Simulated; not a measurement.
**YbP: response to strain**

YbP is deformed so: xy engineering shear strain of -1.5 %. What stress and forces result, by LAPW, PAW and all-electron datasets made for the crystal?

Computed with an electronic-structure code (DFT PBE, scalar-relativistic, unless a step's input says otherwise).

## (1) The system as given

It takes space group Fm-3m (No. 225, cubic). Conventional cell: a = 5.551 Å, b = 5.551 Å, c = 5.551 Å, α = 90.00°, β = 90.00°, γ = 90.00°. Around Yb (site symmetry m-3m) lie 6 P at 2.78 Å. P (site symmetry m-3m) is surrounded by 6 Yb at 2.78 Å.

Coordinates:

```
Yb P
1.0
     0.00000    2.77575    2.77575
     2.77575    0.00000    2.77575
     2.77575    2.77575    0.00000
Yb P
1 1
Cartesian
  2.7757 2.7757 2.7757
  0.0000 0.0000 0.0000
```

Atoms are numbered in the order of the input: Yb1, P2.

## (2) The deformed structure

Space group Fm-3m before, Immm after.

## (3) Full-potential LAPW

File input.yaml:

```yaml
crystal:
  lattice:
    - [-0.020818125, 2.77575, 2.77575]
    - [2.77575, -0.020818125, 2.77575]
    - [2.754931875, 2.754931875, 0.0]
  atoms:
    - { symbol: Yb, position: [0.5, 0.5, 0.5] }
    - { symbol: P, position: [0.0, 0.0, 0.0] }
kpoints:
  mp_grid: { grid: [13, 13, 13] }
scf:
  occupations: { method: fermi_dirac, width: 0.03 }
hamiltonian:
  xc: pbe
  pseudopotentials: { kind: all_electron, lapw: { basis_error: 0.00025 } }
output:
  forces: true
  stress: true
  eigenvalues: true
```

Log, shortened:

```text
LAPW: plane waves up to 8.578 Å⁻¹, error target 2.5e-4 eV per atom; small_component_spin mean_spin; P in spheres of 1.129 Å, 13 of its electrons in bands, Dirac shells []; Yb in spheres of 1.647 Å, 34 of its electrons in bands, Dirac shells []
[...]
Pseudopotentials: kind: all_electron
Pseudopotential: Yb, LAPW, valence charge 34, Koelling and Harmon's equation, gaussian nucleus
Pseudopotential: P, LAPW, valence charge 13, Koelling and Harmon's equation, gaussian nucleus
Functional definition: PBE
[...]
Crystal: 2 atoms, lattice volume = 42.771 Å³
Basis set: ecut = 280.3228913964655 eV, 459 PW (Γ), exchange–correlation at level 2
Bands: 29, of which v1, the nominal top of the filled ones, is band 24 counted from 1 (23 counted from 0)
Symmetry: 8 space group operations
Space group: Immm (ITA 71), of the structure as read, at distance tolerance 3.5e-5 Å
k-points: 343 of 2197
[...]
SCF iter   1: F=—  HF=-391860.743331 eV  |F-HF|=—  |Δ(HF+E_count)|=         —  Δρ=9.95e-2  dr2=7.83e0  ethr=1.67e-2  ⟨swp⟩=2.0  Hψ=61842  notcnv=0
[...]
the basis was enlarged: its passes take 5.9 MiB over the memory plan, 1 of 1 planned eigensolver slots
[...]
SCF iter  17: F=-391854.508675 eV  HF=-391854.508675 eV  |F-HF|=1.06e-8  |Δ(HF+E_count)|=   1.18e-8  Δρ=2.00e-6  dr2=2.54e-9  ethr=1.52e-10  ⟨swp⟩=2.0  Hψ=29060  notcnv=0
[...]
SCF converged after 17 iterations
Free energy (F): -391854.508675 eV
[...]
E sigma→0 (E₀):  -391854.503739 eV
Entropy (-TS):   -0.009872 eV (-4.936 meV/atom)
Fermi energy:    12.865618 eV
[...]
--- Forces (eV/Å), atoms counted from 1 ---
  atom   1  Yb     0.00000000     0.00000000     0.00000000
  atom   2  P      0.00000000     0.00000000     0.00000000
[...]
--- Stress (GPa, compression-positive) ---
        2.395119       0.373141      -0.000000
        0.373141       2.395119      -0.000000
       -0.000000      -0.000000       2.391098
  P = ⅓ Tr σ = 2.3938 GPa (23.938 kbar)
--- Band table (eV; the first three rows and the last of 343) ---
[...]
```

Run time: 2.5 min. Hardware: 1 thread, shared host.

Read from it: pressure 2.39 GPa; no gap.

## (4) PAW on the default files

input.yaml, as its differences from that of step 3:

```diff
@@ -14,3 +14,3 @@
   xc: pbe
-  pseudopotentials: { kind: all_electron, lapw: { basis_error: 0.00025 } }
+  pseudopotentials: { kind: paw }
 output:
@@ -19 +19,2 @@
   eigenvalues: true
+  efg: { contact_densities: true }
```

Log, shortened:

```text
Yb: output.efg is read without spin–orbit coupling, which moves field gradients at and beside such atoms by some per cent and up to a factor of two; PAW files take it under magnetization.noncollinear and magnetization.spin_orbit
[...]
Pseudopotentials: kind: paw
Pseudopotential: Yb, paw, valence charge 24, recommended cutoff 420 eV (normal)
Pseudopotential: P, paw, valence charge 5, recommended cutoff 420 eV (normal)
[... 1 set-up line as earlier in the session ...]
[...]
Crystal: 2 atoms, lattice volume = 42.771 Å³
Basis set: ecut = 420 eV, 869 PW (Γ), exchange–correlation on 54×54×54 points (8 copies of the dense FFT grid, shifted against one another)
Bands: 19, of which v1, the nominal top of the filled ones, is band 15 counted from 1 (14 counted from 0)
[... 2 set-up lines as earlier in the session ...]
k-points: 343 of 2197
[...]
  atom   1  Yb     0.00000000     0.00000000     0.00000000
  atom   2  P      0.00000000     0.00000000     0.00000000
[...]
--- Stress (GPa, compression-positive) ---
        2.399391       0.373144      -0.000000
        0.373144       2.399391      -0.000000
       -0.000000      -0.000000       2.395304
  P = ⅓ Tr σ = 2.3980 GPa (23.980 kbar)
--- PAW observables at the nuclei: V_zz in 10²¹ V/m², potentials from the cell's mean, atoms counted from 1 ---
  atom   1  Yb V_zz =    +0.251516   η = 0.9393   by run symmetry: allowed
            electrostatic potential = -13559.728237 V   contact ρ = 6429019.967970 e/Å³
  atom   2  P  V_zz =    +0.202479   η = 0.9073   by run symmetry: allowed
            electrostatic potential = -1500.025623 V   contact ρ = 16020.447180 e/Å³
--- Band table (eV; the first three rows and the last of 343) ---
  k-point 0: bands = ["-39.4968", "-11.6221", "-11.6194", "-11.6166", "1.0760", "10.6216", "10.6309", "10.6409", "11.0451", "11.0887", "11.0901", "11.0915", "12.8400", "12.8746", "12.9119", "14.1637", "14.2414", "14.3294", "15.1737"]
[...]
```

Wall time 18 s (1 thread, shared host).

Result: pressure 2.40 GPa; no gap; Vzz Yb1 0.25 (η = 0.94), P2 0.20 (η = 0.91) (10²¹ V/m²).

## (5) Datasets made for this crystal

input.yaml, as its differences from that of step 4:

```diff
@@ -14,3 +14,3 @@
   xc: pbe
-  pseudopotentials: { kind: paw }
+  pseudopotentials: { kind: all_electron, datasets: crystal }
 output:
```

Log, shortened:

```text
[...]
Yb: output.efg is read without spin–orbit coupling, which moves field gradients at and beside such atoms by some per cent and up to a factor of two; PAW files take it under magnetization.noncollinear and magnetization.spin_orbit
[...]
[... 1 set-up line as earlier in the session ...]
Pseudopotential: Yb, paw, valence charge 24, recommended cutoff 300 eV (normal), Koelling and Harmon's equation, gaussian nucleus
Pseudopotential: P, paw, valence charge 5, recommended cutoff 300 eV (normal), Koelling and Harmon's equation, gaussian nucleus
[... 1 set-up line as earlier in the session ...]
[...]
Crystal: 2 atoms, lattice volume = 42.771 Å³
Basis set: ecut = 300 eV, 531 PW (Γ), exchange–correlation on 48×48×48 points (8 copies of the dense FFT grid, shifted against one another)
Bands: 19, of which v1, the nominal top of the filled ones, is band 15 counted from 1 (14 counted from 0)
[... 1 set-up line as earlier in the session ...]
[...]
  atom   1  Yb     0.00000000     0.00000000    -0.00000000
  atom   2  P      0.00000000     0.00000000    -0.00000000
[...]
--- Stress (GPa, compression-positive) ---
        2.396412       0.373170      -0.000000
        0.373170       2.396412      -0.000000
       -0.000000      -0.000000       2.392434
  P = ⅓ Tr σ = 2.3951 GPa (23.951 kbar)
--- PAW observables at the nuclei: V_zz in 10²¹ V/m², potentials from the cell's mean, atoms counted from 1 ---
  atom   1  Yb V_zz =    +0.258839   η = 0.9206   by run symmetry: allowed
            electrostatic potential = -13559.841663 V   contact ρ = 6426350.559783 e/Å³
  atom   2  P  V_zz =    +0.204042   η = 0.9080   by run symmetry: allowed
            electrostatic potential = -1499.786518 V   contact ρ = 16033.406001 e/Å³
--- Band table (eV; the first three rows and the last of 343) ---
  k-point 0: bands = ["-38.0502", "-10.1742", "-10.1715", "-10.1687", "2.5329", "12.0784", "12.0877", "12.0977", "12.4993", "12.5446", "12.5460", "12.5474", "14.2956", "14.3301", "14.3675", "15.6213", "15.6990"]
[...]
```

It took 49 s on 1 thread, shared host.

Result: pressure 2.40 GPa; no gap; Vzz Yb1 0.26 (η = 0.92), P2 0.20 (η = 0.91) (10²¹ V/m²).

## (6) Stress and forces compared

Stress (GPa, compression positive):

```
          method    xx    yy    zz    yz    xz    xy
            LAPW  2.40  2.40  2.39  0.00  0.00  0.37
             PAW  2.40  2.40  2.40  0.00  0.00  0.37
crystal datasets  2.40  2.40  2.39  0.00  0.00  0.37
```

```
          method  pressure (GPa)  Vzz Yb1 (10²¹ V/m²)  Vzz P2 (10²¹ V/m²)  SCF cycles, all passes     time
            LAPW            2.39                    –                   –                      17  2.5 min
             PAW            2.40                 0.25                0.20                       9     18 s
crystal datasets            2.40                 0.26                0.20                      17     49 s
```

## (7) Results

| quantity | value |
| --- | --- |
| pressure | LAPW 2.39, PAW 2.40, crystal datasets 2.40 GPa |
| largest shear or deviatoric stress (LAPW) | 0.37 GPa |

In words: The largest part of the stress beyond the pressure is 0.37 GPa in size, in the xy component; the atoms are carried along and not relaxed. No run of the undeformed cell stands beside it, so the pressure holds what the given cell had before the change. PAW: stress within 0.01 GPa of LAPW. Crystal datasets: stress within 0.01 GPa of LAPW. No U acts on the open f shell, so these are results of the method and may differ from the real material's. Spin-orbit coupling is left out, though the cell holds Yb; in elements this heavy it can shift bands and gaps by tenths of an eV.
